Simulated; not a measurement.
# Al6Fe: one candidate of a structure search

Aim: relax a trial structure of Al6Fe and see where it ends.

Method: DFT PBE, scalar-relativistic, plane waves, PAW.

3 further runs of the same task are left out: 2 that didn't finish, 1 set aside as unsound or not needed.

### Step 1. Starting point

The structure is cubic, space group Fm-3m (No. 225). The conventional cell has a = 7.606 Å, b = 7.606 Å, c = 7.606 Å, α = 90.00°, β = 90.00°, γ = 90.00°. Al (site symmetry mmm) has 8 Al at 2.69 Å and 2 Fe at 2.69 Å as nearest neighbours. Fe (site symmetry m-3m) is surrounded by 12 Al at 2.69 Å.

Structure file:

```cif
data_structure
_symmetry_space_group_name_H-M 'Fm-3m'
_symmetry_Int_Tables_number 225
_cell_length_a 7.6060
_cell_length_b 7.6060
_cell_length_c 7.6060
_cell_angle_alpha 90.000
_cell_angle_beta 90.000
_cell_angle_gamma 90.000
_cell_volume 440.02
loop_
_atom_site_label
_atom_site_type_symbol
_atom_site_symmetry_multiplicity
_atom_site_Wyckoff_symbol
_atom_site_fract_x
_atom_site_fract_y
_atom_site_fract_z
_atom_site_occupancy
Al1 Al 24 d 0.25000 0.75000 0.00000 1
Fe1 Fe 4 a 0.00000 0.00000 0.00000 1
```

A structure generator made this guess: species swapped into a database cell of Zn6Mo (Fm-3m, No. 225), with Al on the Zn sites and Fe on the Mo sites. Its size is a rough estimate.

### Step 2. The guess as it stands, on a coarse mesh

input.yaml reads:

```yaml
crystal:
  lattice:
    - [0.0, 3.80302104, 3.80302104]
    - [3.80302104, 0.0, 3.80302104]
    - [3.80302104, 3.80302104, 0.0]
  atoms:
    - { symbol: Al, position: [0.5, 0.5, 0.0] }
    - { symbol: Al, position: [0.5, 0.0, 0.5] }
    - { symbol: Al, position: [0.0, 0.0, 0.5] }
    - { symbol: Al, position: [0.0, 0.5, 0.0] }
    - { symbol: Al, position: [0.0, 0.5, 0.5] }
    - { symbol: Al, position: [0.5, 0.0, 0.0] }
    - { symbol: Fe, position: [0.0, 0.0, 0.0], spin: 4.0 }
basis:
  ecutwfc: 420
kpoints:
  mp_grid: { grid: [4, 4, 4] }
hamiltonian:
  xc: pbe
scf:
  occupations: { method: gaussian, width: 0.1 }
  lower_state_search: "off"
output:
  forces: true
  stress: true
  eigenvalues: true
  populations: true
magnetization:
  spin_polarized: true
```

Launch:

```bash
$ dft run input.yaml --threads 1 --pin off --max-ram 2048MiB --backend cpu --events-out ev --progress --plain --runs-dir out
```

The program printed:

```text
Warning: RAYON_NUM_THREADS=1 ignored (pool sized by the plan → 1); use --threads N
Engine: dft, aarch64-unknown-linux-gnu
Pseudopotentials: kind: paw
Pseudopotential: Al, paw, valence charge 3, recommended cutoff 420 eV (normal), Al.paw
Pseudopotential: Fe, paw, valence charge 16, recommended cutoff 420 eV (normal), Fe.paw
Functional definition: PBE
  parameter kappa = 0.804
  parameter beta = 0.06672455060314922
  exchange = pbe_x(kappa = kappa, mu = beta*pi^2/3)
  correlation = pbe_c(beta = beta)
Crystal: 7 atoms, lattice volume = 110.006 Å³
Basis set: ecut = 420 eV, 2109 PW (Γ), exchange–correlation on 72×72×72 points (8 copies of the dense FFT grid, shifted against one another)
Bands: 26, of which v1, the nominal top of the filled ones, is band 17 counted from 1 (16 counted from 0)
Symmetry: 48 space group operations
Space group: Fm-3m (ITA 225), of the structure as read, at distance tolerance 4.8e-5 Å
Magnetic group: BNS 225.116 (UNI 1618), of the structure as read, at distance tolerance 4.8e-5 Å
k-points: 8 of 64
Non-local potential: Al, projectors of the file, l = 0: 2, l = 1: 2, l = 2: 1
Non-local potential: Fe, projectors of the file, l = 0: 3, l = 1: 2, l = 2: 3, l = 3: 1
PAW form: soft (Blöchl's): semilocal exchange-correlation on the pseudo side does not see the compensation charge
PAW one-centre angular grid: Al, 110 points (default); XC on 64 Gauss nodes
PAW one-centre angular grid: Fe, 590 points (default); XC on 64 Gauss nodes
Initial density: superposition of atomic densities (chi_scale 0.1, normalization cell)
Starting moments: Σ|m| = 4 μB on 1 of 7 sites
Initial wavefunctions: pseudopotential atomic-orbital guess
Functional: x = pbe(κ = 0.804, μ = 0.2195149727645171), c = pbe(β = 0.06672455060314922)
SCF iter   1: F=—  HF=-7705.758834 eV  |F-HF|=—  |Δ(HF+E_count)|=         —  Δρ=9.42e-2 (↑3.29e-2 ↓9.42e-2)  dr2=8.88e0  dr2_m=3.86e0  M=2.346 μB ∫|m|=2.609 μB  β_m=0.30  ethr=3.10e-3  ⟨swp⟩=8.2  Hψ=2216  notcnv=0  defer=1
preconditioner: auto → Kerker (q_TF=auto, 2.243 Å⁻¹)  [metal: Δε(μ)=0.049 eV  Ē_g=6.944 eV  σ=0.100 eV  W_gap=0.26  n_scr=14 (ndim 8)  ℏωp=18.1 eV  f_vac=0.000  D(μ)=3.28/eV (n_scr^D=14)]
spin=Collinear: Kerker preconditioning applied to the charge; magnetization (m = ρ↑ − ρ↓) channel mixes plain (no charge-response kernel on spin).
SCF iter   2: F=—  HF=-7705.657262 eV  |F-HF|=—  |Δ(HF+E_count)|=   1.02e-1  Δρ=7.57e-2 (↑7.57e-2 ↓1.79e-2)  dr2=7.41e0  dr2_m=1.03e0  M=3.171 μB ∫|m|=3.617 μB  β_m=0.30  ethr=3.10e-3  ⟨swp⟩=3.1  Hψ=960  notcnv=0  defer=39
SCF iter   3: F=—  HF=-7705.073629 eV  |F-HF|=—  |Δ(HF+E_count)|=   5.84e-1  Δρ=4.88e-2 (↑4.41e-2 ↓4.88e-2)  dr2=1.01e0  dr2_m=2.07e0  M=2.653 μB ∫|m|=3.127 μB  β_m=0.30  ethr=3.10e-3  ⟨swp⟩=2.6  Hψ=839  notcnv=0  defer=39
Mixer restart at iter 3: flushing history
spin-set hold released at iteration 3 (the charge has settled, or the pull on large starting moments outlasts its swing): the magnetisation degrees of freedom join the quasi-Newton model from the next iteration; the mixer history was flushed
SCF iter   4: F=—  HF=-7705.138963 eV  |F-HF|=—  |Δ(HF+E_count)|=   6.53e-2  Δρ=3.79e-2 (↑3.79e-2 ↓3.20e-2)  dr2=5.24e-1  dr2_m=1.16e0  M=2.627 μB ∫|m|=3.106 μB  β_m=0.65  ethr=2.97e-3  ⟨swp⟩=2.0  Hψ=470  notcnv=0  defer=39
SCF iter   5: F=—  HF=-7706.248878 eV  |F-HF|=—  |Δ(HF+E_count)|=    1.11e0  Δρ=1.01e-1 (↑2.27e-2 ↓1.01e-1)  dr2=1.83e1  dr2_m=1.60e0  M=1.556 μB ∫|m|=1.918 μB  β_m=0.26  ethr=1.54e-3  ⟨swp⟩=2.9  Hψ=875  notcnv=0  defer=46  recentre
SCF iter   6: F=—  HF=-7705.226451 eV  |F-HF|=—  |Δ(HF+E_count)|=    1.02e0  Δρ=1.85e-2 (↑1.85e-2 ↓5.26e-3)  dr2=2.17e-1  dr2_m=1.23e-1  M=2.395 μB ∫|m|=2.855 μB  β_m=0.69  ethr=1.54e-3  ⟨swp⟩=2.8  Hψ=886  notcnv=0  defer=46
SCF iter   7: F=—  HF=-7705.218043 eV  |F-HF|=—  |Δ(HF+E_count)|=   8.41e-3  Δρ=4.32e-3 (↑1.63e-3 ↓4.32e-3)  dr2=1.71e-2  dr2_m=7.54e-3  M=2.375 μB ∫|m|=2.678 μB  β_m=0.84  ethr=6.37e-4  ⟨swp⟩=2.8  Hψ=787  notcnv=0  defer=39
SCF iter   8: F=—  HF=-7705.220762 eV  |F-HF|=—  |Δ(HF+E_count)|=   2.72e-3  Δρ=8.60e-4 (↑4.86e-4 ↓8.60e-4)  dr2=1.37e-3  dr2_m=3.65e-4  M=2.375 μB ∫|m|=2.672 μB  β_m=0.91  ethr=5.04e-5  ⟨swp⟩=1.5  Hψ=400  notcnv=0  defer=39
SCF iter   9: F=—  HF=-7705.221001 eV  |F-HF|=—  |Δ(HF+E_count)|=   2.40e-4  Δρ=1.20e-3 (↑3.75e-4 ↓1.20e-3)  dr2=3.05e-3  dr2_m=1.90e-4  M=2.375 μB ∫|m|=2.663 μB  β_m=0.91  ethr=4.04e-6  ⟨swp⟩=2.4  Hψ=604  notcnv=0  defer=39
SCF iter  10: F=—  HF=-7705.220849 eV  |F-HF|=—  |Δ(HF+E_count)|=   1.52e-4  Δρ=2.52e-4 (↑2.52e-4 ↓7.77e-5)  dr2=5.43e-5  dr2_m=2.32e-5  M=2.375 μB ∫|m|=2.666 μB  β_m=0.96  ethr=4.04e-6  ⟨swp⟩=1.8  Hψ=430  notcnv=0  defer=39
SCF iter  11: F=—  HF=-7705.220845 eV  |F-HF|=—  |Δ(HF+E_count)|=   3.94e-6  Δρ=4.70e-5 (↑4.70e-5 ↓4.43e-5)  dr2=7.74e-6  dr2_m=1.06e-7  M=2.375 μB ∫|m|=2.664 μB  β_m=0.92  ethr=1.60e-7  ⟨swp⟩=1.7  Hψ=457  notcnv=0  defer=39
SCF iter  12: F=—  HF=-7705.220845 eV  |F-HF|=—  |Δ(HF+E_count)|=   6.14e-7  Δρ=2.03e-5 (↑7.15e-6 ↓2.03e-5)  dr2=3.92e-7  dr2_m=1.67e-7  M=2.375 μB ∫|m|=2.664 μB  β_m=0.96  ethr=2.28e-8  ⟨swp⟩=2.2  Hψ=508  notcnv=0  defer=39
SCF iter  13: F=-7705.220845 eV  HF=-7705.220845 eV  |F-HF|=4.16e-9  |Δ(HF+E_count)|=   6.45e-8  Δρ=2.07e-6 (↑1.33e-6 ↓2.07e-6)  dr2=2.24e-9  dr2_m=2.29e-9  M=2.375 μB ∫|m|=2.664 μB  ethr=2.94e-10  ⟨swp⟩=10.5  Hψ=1643  notcnv=0
SCF 1 converged in 13 iterations: F = -7705.220845 eV  dr2 = 2.24e-9
SCF converged after 13 iterations
Magnetization: 2.3750 μB (18.1875 up, 15.8125 down)
Absolute magnetization: 2.6684 μB (∫|ρ↑−ρ↓|, with the PAW one-centre terms)
Spin contamination: 0.1155 ħ² per cell (⟨S²⟩ above its minimum at these occupations)
Per-site moments (μB) at R_I (Å): [(0.03868354333530928, 1.1092710611313856), (0.03868354333530964, 1.1092710611313856), (0.038683543335309566, 1.1092710611313856), (0.03868354333530938, 1.1092710611313856), (0.03868354333530932, 1.1092710611313856), (0.038683543335309795, 1.1092710611313856), (1.9368239060739432, 1.1092710611313856)]
Free energy (F): -7705.220845 eV
Harris-Foulkes:  -7705.220845 eV  (|F-HF|=4.16e-9)
Internal energy: -7705.199143 eV  (E = F + TS)
E sigma→0 (E₀):  -7705.209994 eV
Entropy (-TS):   -0.021702 eV (-3.100 meV/atom)
Fermi energy:    9.013346 eV
--- Per-component energies (eV) ---
  E_band       = -288.613848
  E_kinetic    = 494.821740
  E_local      = -3814.867453  (includes V_loc(G=0)·N_el)
  E_nonlocal   = 283.894077
  E_hartree    = 1700.001291
  E_xc         = -357.883885
  E_vxc        = -327.548435  (∫ρ·V_xc dr)
  E_paw        = -4173.346989  (= ΣΔE_a)
  E_vpaw       = -324.918060  (= ΣTr[D̂ρ^β])
  E_aug_tail   = 0.000849  (compensation charges beyond the density's cutoff)
  E_ewald      = -1837.818773
  E_smearing   = -0.021702  (= −TS)
  E_closure    = 0.000000  (closes the sum)
  Σ components = -7705.220845   (vs F -7705.220845, Δ=0.00e0)
--- Forces (eV/Å), atoms counted from 1 ---
  atom   1  Al     0.00000000    -0.00000000    -0.00000000
  atom   2  Al     0.00000000    -0.00000000     0.00000000
  atom   3  Al     0.00000000    -0.00000000    -0.00000000
  atom   4  Al     0.00000000    -0.00000000     0.00000000
  atom   5  Al     0.00000000    -0.00000000    -0.00000000
  atom   6  Al     0.00000000    -0.00000000     0.00000000
  atom   7  Fe    -0.00000000     0.00000000     0.00000000
  max |Σ_I F_I| component: 2.24e-30 eV/Å
--- Stress (GPa, compression-positive) ---
        5.020197       0.000000      -0.000000
       -0.000000       5.020197      -0.000000
        0.000000       0.000000       5.020197
  P = ⅓ Tr σ = 5.0202 GPa (50.202 kbar)
--- Band table (eV; the first three rows and the last of 16) ---
  k-point 0 ↑: bands = ["-78.9475", "-45.0258", "-45.0258", "-45.0258", "-2.1562", "3.7609", "4.2804", "4.2804", "4.2804", "5.5410", "5.5410", "5.5410", "5.9634", "5.9634", "7.1378", "7.1378", "7.1378", "7.9676", "7.9676", "7.9676", "8.2632", "10.0016", "10.2421", "10.2421", "16.2628", "16.2628"]
  k-point 1 ↑: bands = ["-78.9475", "-45.0258", "-45.0258", "-45.0258", "-1.6898", "1.7947", "4.1641", "4.1641", "4.4267", "5.2144", "5.2144", "5.6484", "5.8913", "5.8913", "6.7850", "7.5087", "7.5087", "8.3421", "8.3421", "8.4554", "10.6333", "11.5266", "11.5266", "11.7901", "13.3204", "13.3204"]
  k-point 2 ↑: bands = ["-78.9475", "-45.0259", "-45.0258", "-45.0258", "-0.4616", "-0.1681", "4.1940", "4.3059", "4.3059", "4.5016", "4.5016", "5.2789", "6.0922", "6.0922", "7.1936", "7.6979", "7.6979", "9.4672", "9.4672", "10.3711", "10.3799", "11.0045", "11.0045", "14.4112", "14.4112", "14.4129"]
  k-point 7 ↓: bands = ["-76.8097", "-42.9361", "-42.9361", "-42.9361", "0.5635", "0.5635", "1.3273", "2.0166", "5.2180", "5.2180", "6.3482", "6.3846", "7.0435", "8.6144", "8.6144", "8.9989", "9.0813", "9.5514", "10.9951", "10.9951", "11.0196", "12.1047", "12.1047", "13.2013", "13.3916", "14.0594"]
--- Löwdin populations: 7 sites ---
  site symbol       q [e]    m [muB]
     0     Al      3.0130     0.0676
     1     Al      3.0130     0.0676
     2     Al      3.0130     0.0676
     3     Al      3.0130     0.0676
     4     Al      3.0130     0.0676
     5     Al      3.0130     0.0676
     6     Fe     15.5900     1.9614
  spilling = 0.009759 (of n_electrons = 34.000000)
```

Run time: 4.3 s. Hardware: 1 thread of Arm Neoverse V2, shared host; peak memory 0.35 GiB.

By site:

```
atom  moment in the atom's sphere (μB)  Löwdin electrons
 Al1                              0.04              3.01
 Al2                              0.04              3.01
 Al3                              0.04              3.01
 Al4                              0.04              3.01
 Al5                              0.04              3.01
 Al6                              0.04              3.01
 Fe7                              1.94             15.59
```

The Löwdin counts miss 0.33 of the 34 electrons, which the atomic orbitals do not span, so they are no charges.

The probe gives pressure 5.0 GPa, largest force 0.00 eV/Å, gap on this mesh none (metal). A guess like this is first relaxed loosely on the coarse mesh.

(Part 1 of 3 ends here.)
